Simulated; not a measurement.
# ZrTiN: a trial structure relaxed, part 3 of 3

The task: take a trial cell of ZrTiN to zero force and stress.

DFT PBE, scalar-relativistic, plane waves, PAW. Earlier steps stand in the parts before.

## 5. Final relaxation

The end of the coarse run is made exact in the group found at a tolerance of 0.06 Å and reduced to its primitive cell.

File input.yaml:

```yaml
crystal:
  lattice:
    - [4.2213283052, 0.0, 0.0]
    - [-2.1106641526, 3.65577755, 0.0]
    - [0.0, 0.0, 2.80280492]
  atoms:
    - { symbol: Zr, position: [0.6666666667, 0.3333333333, 0.5] }
    - { symbol: Ti, position: [0.3333333333, 0.6666666667, 0.5] }
    - { symbol: "N", position: [0.0, 0.0, 0.0] }
basis:
  ecutwfc: 420
kpoints:
  mp_grid: { grid: [12, 12, 16] }
hamiltonian:
  xc: pbe
scf:
  occupations: { method: gaussian, width: 0.1 }
output:
  forces: true
  stress: true
  eigenvalues: true
relax:
  adjacent_minimum: "off"
  f_tol: 0.01
  max_steps: 80
  cell: { stress_tol: 0.05 }
```

Started as:

```
$ dft run input.yaml --threads 1 --pin off --max-ram 2560MiB --backend cpu --events-out ev --progress --plain --runs-dir out
```

The log of the run:

```text
Warning: RAYON_NUM_THREADS=1 ignored (pool sized by the plan → 1); use --threads N
Engine: dft, x86_64-unknown-linux-gnu
Pseudopotentials: kind: paw
Pseudopotential: Zr, paw, valence charge 12, recommended cutoff 420 eV (normal), Zr.paw
Pseudopotential: Ti, paw, valence charge 12, recommended cutoff 420 eV (normal), Ti.paw
Pseudopotential: N, paw, valence charge 5, recommended cutoff 420 eV (normal), N.paw
Functional definition: PBE
  parameter kappa = 0.804
  parameter beta = 0.06672455060314922
  exchange = pbe_x(kappa = kappa, mu = beta*pi^2/3)
  correlation = pbe_c(beta = beta)
Crystal: 3 atoms, lattice volume = 43.254 Å³
Basis set: ecut = 420 eV, 843 PW (Γ), exchange–correlation on 60×60×40 points (8 copies of the dense FFT grid, shifted against one another)
Bands: 19, of which v1, the nominal top of the filled ones, is band 15 counted from 1 (14 counted from 0)
Symmetry: 12 space group operations
Space group: P-6m2 (ITA 187), of the structure as read, at distance tolerance 3.5e-5 Å
k-points: 171 of 2304 (time reversal used)
Non-local potential: Zr, projectors of the file, l = 0: 3, l = 1: 2, l = 2: 2, l = 3: 2
Non-local potential: Ti, projectors of the file, l = 0: 3, l = 1: 2, l = 2: 3, l = 3: 1
Non-local potential: N, projectors of the file, l = 0: 2, l = 1: 2, l = 2: 1
PAW form: soft (Blöchl's): semilocal exchange-correlation on the pseudo side does not see the compensation charge
PAW one-centre angular grid: Zr, 590 points (default); XC on 64 Gauss nodes
PAW one-centre angular grid: Ti, 590 points (default); XC on 64 Gauss nodes
PAW one-centre angular grid: N, 110 points (default); XC on 64 Gauss nodes
Initial density: superposition of atomic densities (neutral atoms: chi_scale 0, normalization atom), corrected by the library's trained network
Initial wavefunctions: pseudopotential atomic-orbital guess
Functional: x = pbe(κ = 0.804, μ = 0.2195149727645171), c = pbe(β = 0.06672455060314922)
SCF iter   1: F=—  HF=-7063.148958 eV  |F-HF|=—  |Δ(HF+E_count)|=         —  Δρ=2.94e-2  dr2=5.61e-1  ethr=1.77e-3  ⟨swp⟩=4.4  Hψ=12543  notcnv=0
preconditioner: auto → none  [metal: Δε(μ)=0.006 eV  Ē_g=5.472 eV  σ=0.100 eV  W_gap=0.03  n_scr=8 (ndim 8)  ℏωp=20.4 eV  f_vac=0.000  D(μ)=4.98/eV (n_scr^D=70)  sad-step TF]
SCF iter   2: F=—  HF=-7063.128770 eV  |F-HF|=—  |Δ(HF+E_count)|=   2.02e-2  Δρ=2.12e-2  dr2=3.26e-1  ethr=1.77e-3  ⟨swp⟩=1.0  Hψ=4617  notcnv=0
SCF iter   3: F=—  HF=-7063.099255 eV  |F-HF|=—  |Δ(HF+E_count)|=   2.95e-2  Δρ=4.00e-3  dr2=2.62e-3  ethr=1.13e-3  ⟨swp⟩=2.0  Hψ=4049  notcnv=0
SCF iter   4: F=—  HF=-7063.099365 eV  |F-HF|=—  |Δ(HF+E_count)|=   1.10e-4  Δρ=1.07e-3  dr2=8.10e-4  ethr=9.02e-6  ⟨swp⟩=2.0  Hψ=4423  notcnv=0
SCF iter   5: F=—  HF=-7063.099216 eV  |F-HF|=—  |Δ(HF+E_count)|=   1.49e-4  Δρ=2.66e-4  dr2=4.47e-5  ethr=2.79e-6  ⟨swp⟩=1.4  Hψ=3679  notcnv=0
SCF iter   6: F=—  HF=-7063.099194 eV  |F-HF|=—  |Δ(HF+E_count)|=   2.15e-5  Δρ=4.63e-5  dr2=1.02e-6  ethr=1.54e-7  ⟨swp⟩=1.4  Hψ=3485  notcnv=0  defer=10
SCF iter   7: F=-7063.099194 eV  HF=-7063.099194 eV  |F-HF|=2.13e-8  |Δ(HF+E_count)|=   1.45e-8  Δρ=1.53e-5  dr2=7.26e-8  ethr=3.45e-10  ⟨swp⟩=5.0  Hψ=12602  notcnv=0
SCF 1 converged in 7 iterations: F = -7063.099194 eV  dr2 = 7.26e-8
relax step   1: F+E_penalty+E_count = -7063.09919445 eV  Δ(F+E_penalty+E_count) = +0.000e0 eV  max|allowed force component| = 1.542e-17 eV/Å  Δτ_max = 0.0000 Å  P = -0.218 GPa  Ω = 43.254 Å³  (7 SCF iters, dr2 threshold 1.00e-7 eV, accepted)
Crystal: 3 atoms, lattice volume = 43.207 Å³
Initial density: handed on by an earlier stage of this run
Initial wavefunctions: those handed on with the density
iter 1 solved again at ethr=1.12e-6 eV; its pass at ethr=3.10e-3 eV (dr2=3.24e-4 eV) is discarded
SCF iter   1: F=—  HF=-7063.099583 eV  |F-HF|=—  |Δ(HF+E_count)|=         —  Δρ=8.18e-4  dr2=3.66e-4  ethr=1.12e-6  ⟨swp⟩=2.7  Hψ=18514  notcnv=0
preconditioner: auto → none  [metal: Δε(μ)=0.005 eV  Ē_g=5.335 eV  σ=0.100 eV  W_gap=0.03  n_scr=8 (ndim 8)  ℏωp=20.4 eV  f_vac=0.000  D(μ)=5.16/eV (n_scr^D=70)]
SCF iter   2: F=—  HF=-7063.099503 eV  |F-HF|=—  |Δ(HF+E_count)|=   8.01e-5  Δρ=1.88e-4  dr2=9.96e-6  ethr=1.12e-6  ⟨swp⟩=2.6  Hψ=4877  notcnv=0
SCF iter   3: F=—  HF=-7063.099483 eV  |F-HF|=—  |Δ(HF+E_count)|=   1.97e-5  Δρ=7.29e-5  dr2=1.20e-6  ethr=3.43e-8  ⟨swp⟩=2.3  Hψ=5556  notcnv=0
iter 4 did not close the SCF: its close was put off for the readings that it lacked (scf_convergence_deferred on its scf_iter line)
SCF iter   4: F=-7063.099483 eV  HF=-7063.099483 eV  |F-HF|=6.96e-8  |Δ(HF+E_count)|=   6.23e-8  Δρ=2.36e-5  dr2=1.64e-7  ethr=4.13e-9  ⟨swp⟩=1.0  Hψ=3250  notcnv=0
iter 5 did not close the SCF: its close was put off for the readings that it lacked (scf_convergence_deferred on its scf_iter line)
SCF iter   5: F=-7063.099483 eV  HF=-7063.099483 eV  |F-HF|=3.89e-10  |Δ(HF+E_count)|=   1.11e-8  Δρ=3.47e-6  dr2=2.41e-9  ethr=5.67e-10  ⟨swp⟩=1.7  Hψ=3457  notcnv=0
SCF iter   6: F=-7063.099483 eV  HF=-7063.099483 eV  |F-HF|=6.37e-12  |Δ(HF+E_count)|=   1.06e-9  Δρ=3.81e-7  dr2=3.58e-11  ethr=8.29e-12  ⟨swp⟩=1.1  Hψ=8750  notcnv=0
SCF 2 converged in 6 iterations: F = -7063.099483 eV  dr2 = 3.58e-11
relax step   2: F+E_penalty+E_count = -7063.09948323 eV  Δ(F+E_penalty+E_count) = -2.888e-4 eV  max|allowed force component| = 1.234e-17 eV/Å  Δτ_max = 0.0000 Å  P = -0.154 GPa  Ω = 43.207 Å³  energy of the carried Pulay correction = +5.477e-5 eV  (6 SCF iters, dr2 threshold 3.00e-7 eV, accepted)
Crystal: 3 atoms, lattice volume = 43.088 Å³
iter 1 solved again at ethr=9.66e-7 eV; its pass at ethr=3.10e-3 eV (dr2=2.80e-4 eV) is discarded
SCF iter   1: F=—  HF=-7063.099761 eV  |F-HF|=—  |Δ(HF+E_count)|=         —  Δρ=6.49e-4  dr2=2.83e-4  ethr=9.66e-7  ⟨swp⟩=2.7  Hψ=18176  notcnv=0
preconditioner: auto → none  [metal: Δε(μ)=0.003 eV  Ē_g=5.345 eV  σ=0.100 eV  W_gap=0.02  n_scr=8 (ndim 8)  ℏωp=20.4 eV  f_vac=0.000  D(μ)=5.14/eV (n_scr^D=70)]
SCF iter   2: F=—  HF=-7063.099726 eV  |F-HF|=—  |Δ(HF+E_count)|=   3.54e-5  Δρ=2.28e-4  dr2=3.59e-5  ethr=9.66e-7  ⟨swp⟩=1.0  Hψ=3258  notcnv=0
SCF iter   3: F=—  HF=-7063.099704 eV  |F-HF|=—  |Δ(HF+E_count)|=   2.19e-5  Δρ=9.81e-5  dr2=4.38e-6  ethr=1.24e-7  ⟨swp⟩=1.0  Hψ=3249  notcnv=0
SCF iter   4: F=—  HF=-7063.099703 eV  |F-HF|=—  |Δ(HF+E_count)|=   5.05e-7  Δρ=2.36e-5  dr2=1.24e-7  ethr=1.51e-8  ⟨swp⟩=2.2  Hψ=4140  notcnv=0
iter 5 did not close the SCF: its close was put off for the readings that it lacked (scf_convergence_deferred on its scf_iter line)
SCF iter   5: F=-7063.099703 eV  HF=-7063.099703 eV  |F-HF|=3.23e-10  |Δ(HF+E_count)|=   5.21e-9  Δρ=4.66e-6  dr2=3.88e-9  ethr=4.29e-10  ⟨swp⟩=2.2  Hψ=4661  notcnv=0
SCF iter   6: F=-7063.099703 eV  HF=-7063.099703 eV  |F-HF|=2.91e-11  |Δ(HF+E_count)|=   1.28e-9  Δρ=7.21e-7  dr2=1.65e-10  ethr=1.34e-11  ⟨swp⟩=1.1  Hψ=9623  notcnv=0
SCF 3 converged in 6 iterations: F = -7063.099703 eV  dr2 = 1.65e-10
relax step   3: F+E_penalty+E_count = -7063.09970337 eV  Δ(F+E_penalty+E_count) = -2.201e-4 eV  max|allowed force component| = 1.018e-16 eV/Å  Δτ_max = 0.0000 Å  P = +0.094 GPa  Ω = 43.088 Å³  energy of the carried Pulay correction = +2.195e-4 eV  (6 SCF iters, dr2 threshold 1.23e-7 eV, accepted)
Crystal: 3 atoms, lattice volume = 43.131 Å³
iter 1 solved again at ethr=2.46e-7 eV; its pass at ethr=3.10e-3 eV (dr2=7.13e-5 eV) is discarded
SCF iter   1: F=—  HF=-7063.099676 eV  |F-HF|=—  |Δ(HF+E_count)|=         —  Δρ=2.99e-4  dr2=7.07e-5  ethr=2.46e-7  ⟨swp⟩=1.0  Hψ=15893  notcnv=0
SCF iter   2: F=—  HF=-7063.099653 eV  |F-HF|=—  |Δ(HF+E_count)|=   2.34e-5  Δρ=9.80e-5  dr2=6.65e-6  ethr=2.44e-7  ⟨swp⟩=1.0  Hψ=3249  notcnv=0
SCF iter   3: F=—  HF=-7063.099651 eV  |F-HF|=—  |Δ(HF+E_count)|=   1.72e-6  Δρ=3.49e-5  dr2=7.14e-7  ethr=2.29e-8  ⟨swp⟩=1.0  Hψ=3261  notcnv=0
iter 4 did not close the SCF: its close was put off for the readings that it lacked (scf_convergence_deferred on its scf_iter line)
SCF iter   4: F=-7063.099651 eV  HF=-7063.099651 eV  |F-HF|=8.41e-10  |Δ(HF+E_count)|=   6.48e-8  Δρ=9.34e-6  dr2=1.40e-8  ethr=2.46e-9  ⟨swp⟩=1.2  Hψ=3293  notcnv=0
iter 5 did not close the SCF: its close was put off for the readings that it lacked (scf_convergence_deferred on its scf_iter line)
SCF iter   5: F=-7063.099651 eV  HF=-7063.099651 eV  |F-HF|=3.72e-10  |Δ(HF+E_count)|=   2.31e-9  Δρ=1.56e-6  dr2=3.35e-10  ethr=4.82e-11  ⟨swp⟩=2.4  Hψ=4281  notcnv=0
SCF iter   6: F=-7063.099651 eV  HF=-7063.099651 eV  |F-HF|=1.91e-11  |Δ(HF+E_count)|=  4.24e-10  Δρ=3.61e-7  dr2=2.30e-11  ethr=1.16e-12  ⟨swp⟩=1.4  Hψ=9337  notcnv=0
SCF 4 converged in 6 iterations: F = -7063.099651 eV  dr2 = 2.30e-11
relax step   4: F+E_penalty+E_count = -7063.09965135 eV  Δ(F+E_penalty+E_count) = +5.201e-5 eV  max|allowed force component| = 4.934e-17 eV/Å  Δτ_max = 0.0000 Å  P = -0.010 GPa  Ω = 43.131 Å³  energy of the carried Pulay correction = +1.554e-4 eV  (6 SCF iters, dr2 threshold 4.02e-8 eV, accepted)
Initial wavefunctions: pseudopotential atomic-orbital guess (no wavefunctions were taken with the density)
iter 1 solved again at ethr=3.27e-8 eV; its pass at ethr=3.10e-3 eV (dr2=9.50e-6 eV) is discarded
SCF iter   1: F=—  HF=-7063.099528 eV  |F-HF|=—  |Δ(HF+E_count)|=         —  Δρ=1.40e-5  dr2=1.22e-8  ethr=3.27e-8  ⟨swp⟩=3.0  Hψ=22658  notcnv=0
preconditioner: auto → none  [metal: Δε(μ)=0.004 eV  Ē_g=5.344 eV  σ=0.100 eV  W_gap=0.02  n_scr=8 (ndim 8)  ℏωp=20.4 eV  f_vac=0.000  D(μ)=5.14/eV (n_scr^D=70)]
SCF iter   2: F=—  HF=-7063.099510 eV  |F-HF|=—  |Δ(HF+E_count)|=   1.78e-5  Δρ=6.81e-6  dr2=1.93e-9  ethr=4.22e-11  ⟨swp⟩=2.0  Hψ=5799  notcnv=0
SCF iter   3: F=—  HF=-7063.099510 eV  |F-HF|=—  |Δ(HF+E_count)|=   1.38e-8  Δρ=1.04e-6  dr2=1.20e-10  ethr=6.65e-12  ⟨swp⟩=2.0  Hψ=4400  notcnv=0
iter 4 did not close the SCF: its close was put off for the readings that it lacked (scf_convergence_deferred on its scf_iter line)
SCF iter   4: F=-7063.099510 eV  HF=-7063.099510 eV  |F-HF|=6.37e-12  |Δ(HF+E_count)|=  2.82e-10  Δρ=1.72e-7  dr2=3.36e-12  ethr=1.00e-12  ⟨swp⟩=2.1  Hψ=4178  notcnv=0
iter 5 did not close the SCF: its close was put off for the readings that it lacked (scf_convergence_deferred on its scf_iter line)
SCF iter   5: F=-7063.099510 eV  HF=-7063.099510 eV  |F-HF|=2.73e-12  |Δ(HF+E_count)|=  6.37e-12  Δρ=3.43e-8  dr2=4.25e-13  ethr=1.00e-12  ⟨swp⟩=1.0  Hψ=3249  notcnv=0
iter 6 did not close the SCF: its close was put off for the readings that it lacked (scf_convergence_deferred on its scf_iter line)
SCF iter   6: F=-7063.099510 eV  HF=-7063.099510 eV  |F-HF|=9.09e-13  |Δ(HF+E_count)|=  1.82e-12  Δρ=1.30e-8  dr2=5.19e-14  ethr=1.00e-12  ⟨swp⟩=1.0  Hψ=3249  notcnv=0
iter 7 did not close the SCF: its close was put off for the readings that it lacked (scf_convergence_deferred on its scf_iter line)
SCF iter   7: F=-7063.099510 eV  HF=-7063.099510 eV  |F-HF|=9.09e-13  |Δ(HF+E_count)|=  9.09e-13  Δρ=2.75e-9  dr2=1.67e-15  ethr=1.00e-12  ⟨swp⟩=1.0  Hψ=3249  notcnv=0
SCF iter   8: F=-7063.099510 eV  HF=-7063.099510 eV  |F-HF|=9.09e-13  |Δ(HF+E_count)|=    0.00e0  Δρ=6.88e-10  dr2=9.19e-17  ethr=1.00e-12  ⟨swp⟩=2.0  Hψ=8989  notcnv=0
SCF 5 converged in 8 iterations: F = -7063.099510 eV  dr2 = 9.19e-17
relax step   5: F+E_penalty+E_count = -7063.09951040 eV  Δ(F+E_penalty+E_count) = +1.410e-4 eV  max|allowed force component| = 3.701e-17 eV/Å  Δτ_max = 0.0000 Å  P = -0.015 GPa  Ω = 43.131 Å³  stress off target by 2.62e-2 GPa  SCF on the basis re-selected at this cell (its energy is not comparable with the rows above)  (8 SCF iters)
basis re-selected at this cell: Δ(F+E_penalty+E_count) = +1.410e-4 eV, ΔP = -0.005 GPa vs the last step (what re-selecting the basis moved, of the pressure what is left beyond the Pulay correction that the steps carried, after the strain that the cell walked since its last selection, with what the two solves' SCF thresholds leave and, on support functions, any second-order correction that the steps lacked; it is no measure of the basis error at this ecutwfc). This SCF's stress stands 2.62e-2 GPa from its target on what of the cell is left free (relax.cell.stress_tol is 5.00e-2 GPa) and its largest allowed force component is 3.70e-17 eV/Å (relax.f_tol is 1.00e-2 eV/Å): within both
SCF converged after 8 iterations
Free energy (F): -7063.099510 eV
Harris-Foulkes:  -7063.099510 eV  (|F-HF|=9.09e-13)
Internal energy: -7063.073826 eV  (E = F + TS)
E sigma→0 (E₀):  -7063.086668 eV
Entropy (-TS):   -0.025685 eV (-8.562 meV/atom)
Fermi energy:    14.395161 eV
--- Per-component energies (eV) ---
  E_band       = -198.235213
  E_kinetic    = 737.352308
  E_local      = -1547.969613  (includes V_loc(G=0)·N_el)
  E_nonlocal   = 141.303487
  E_hartree    = 566.938416
  E_xc         = -318.778965
  E_vxc        = -388.872141  (∫ρ·V_xc dr)
  E_paw        = -4130.976692  (= ΣΔE_a)
  E_vpaw       = -273.926335  (= ΣTr[D̂ρ^β])
  E_aug_tail   = 0.000250  (compensation charges beyond the density's cutoff)
  E_ewald      = -2510.943016
  E_smearing   = -0.025685  (= −TS)
  E_closure    = 0.000000  (closes the sum)
  Σ components = -7063.099510   (vs F -7063.099510, Δ=0.00e0)
--- Forces (eV/Å), atoms counted from 1 ---
  atom   1  Zr    -0.00000000    -0.00000000     0.00000000
  atom   2  Ti     0.00000000     0.00000000     0.00000000
  atom   3  N     -0.00000000     0.00000000     0.00000000
  max |Σ_I F_I| component: 8.33e-17 eV/Å
--- Stress (GPa, compression-positive) ---
       -0.008832       0.000000       0.000000
        0.000000      -0.008832       0.000000
        0.000000       0.000000      -0.026157
  P = ⅓ Tr σ = -0.0146 GPa (-0.146 kbar)
--- Band table (eV; the first three rows and the last of 171) ---
  k-point 0: bands = ["-42.0391", "-34.0649", "-18.5593", "-18.5593", "-18.0863", "-12.2087", "-12.2087", "-11.3209", "0.4816", "10.7372", "10.7372", "11.7810", "13.8770", "14.6096", "14.9037", "15.5151", "15.5151", "16.2226", "16.2226"]
  k-point 1: bands = ["-42.0367", "-34.0573", "-18.5568", "-18.5568", "-18.1058", "-12.2016", "-12.2016", "-11.3859", "0.5238", "10.7701", "10.7701", "11.9404", "13.5699", "14.7611", "15.1158", "15.4019", "15.4019", "16.1500", "16.1500"]
  k-point 2: bands = ["-42.0299", "-34.0356", "-18.5498", "-18.5498", "-18.1614", "-12.1813", "-12.1813", "-11.5679", "0.6460", "10.8661", "10.8661", "12.3545", "12.9928", "15.0106", "15.0106", "15.1545", "15.5384", "16.0606", "16.0606"]
  k-point 170: bands = ["-41.9673", "-33.8915", "-18.5738", "-18.5492", "-18.3660", "-12.8767", "-12.1456", "-11.9229", "1.5961", "9.9609", "10.2783", "11.1847", "12.6134", "14.7171", "14.8975", "14.9047", "16.4182", "17.0343", "18.0447"]
--- Relaxed structure (4 steps of the walk, 4 accepted, 1 SCFs on fresh bases) ---
  F+E_penalty+E_count = -7063.09951040 eV   max|allowed force component| = 3.701e-17 eV/Å   (the final SCF, on the basis selected at the relaxed cell)
  cell:  # Å, volume = 43.1313 Å³
    - [4.211161253431079, 6.176148934445552e-34, 0.0]
    - [-2.1055806267155397, 3.646972624904033, 0.0]
    - [0.0, 0.0, 2.8083965973120235]
  atoms:
    - { symbol: Zr, position: [0.6666666666666666, 0.3333333333333333, 0.5] }
    - { symbol: Ti, position: [0.3333333333333333, 0.6666666666666666, 0.5] }
    - { symbol: N, position: [-8.171120423278816e-35, -4.682827948161424e-35, 0.0] }
```

It took 3.1 min on 1 thread of Intel Xeon at 2.50GHz (Skylake/Cascade Lake), shared host; peak memory 0.51 GiB.

Relaxation path:

```csv
step,energy from step 1 (eV/cell),largest force component (eV/Å),pressure (GPa),volume (Å³)
1,0.0000,0.0000,-0.22,43.25
2,-0.0003,0.0000,-0.15,43.21
3,-0.0005,0.0000,0.09,43.09
4,-0.0005,0.0000,-0.01,43.13
5,-0.0003,0.0000,-0.01,43.13
```

Step 1 is the start. Step 5 repeats the geometry before it on a plane-wave basis chosen anew for that cell, so its energy need not be comparable with the rows above.

|  | before | after | change |
| --- | --- | --- | --- |
| a (Å) | 4.221 | 4.211 | -0.2 % |
| b (Å) | 4.221 | 4.211 | -0.2 % |
| c (Å) | 2.803 | 2.808 | +0.2 % |
| volume (Å³/atom) | 14.42 | 14.38 | -0.3 % |
| shortest distance (Å) | 2.437 | 2.431 | -0.2 % |
| space group (0.01 Å) | P-6m2 | P-6m2 | same |

The run keeps the 12 symmetry operations of the start, so it could not have lowered the symmetry.

## 6. Summary of results

What follows sums up all 3 parts. Changes of volume or cell count from the first structure of part 1.

| quantity | value |
| --- | --- |
| symmetry at the end (tolerance 0.05 Å) | space group P-6m2 (No. 187) |
| conventional cell | a = 4.211 Å, b = 4.211 Å, c = 2.808 Å, α = 90.00°, β = 90.00°, γ = 120.00° |
| volume | 14.38 Å³/atom |
| energy over the elements (uncorrected; H, N, O, F and Cl as molecules) | +1.48 eV/atom |
| gap on the mesh | none (metal) |

What this shows: The space group P-6m2 (No. 187) is kept, and the volume per atom shrinks by 7.6 % from the first guess. The formation energy is positive, so the separate elements lie lower. No finished test with a distortion of lower symmetry is shown, so the end may be a saddle point. A spin-polarised run here lost its starting moments, which speaks against magnetism, though one start doesn't rule it out. Other magnetic orders were not searched.
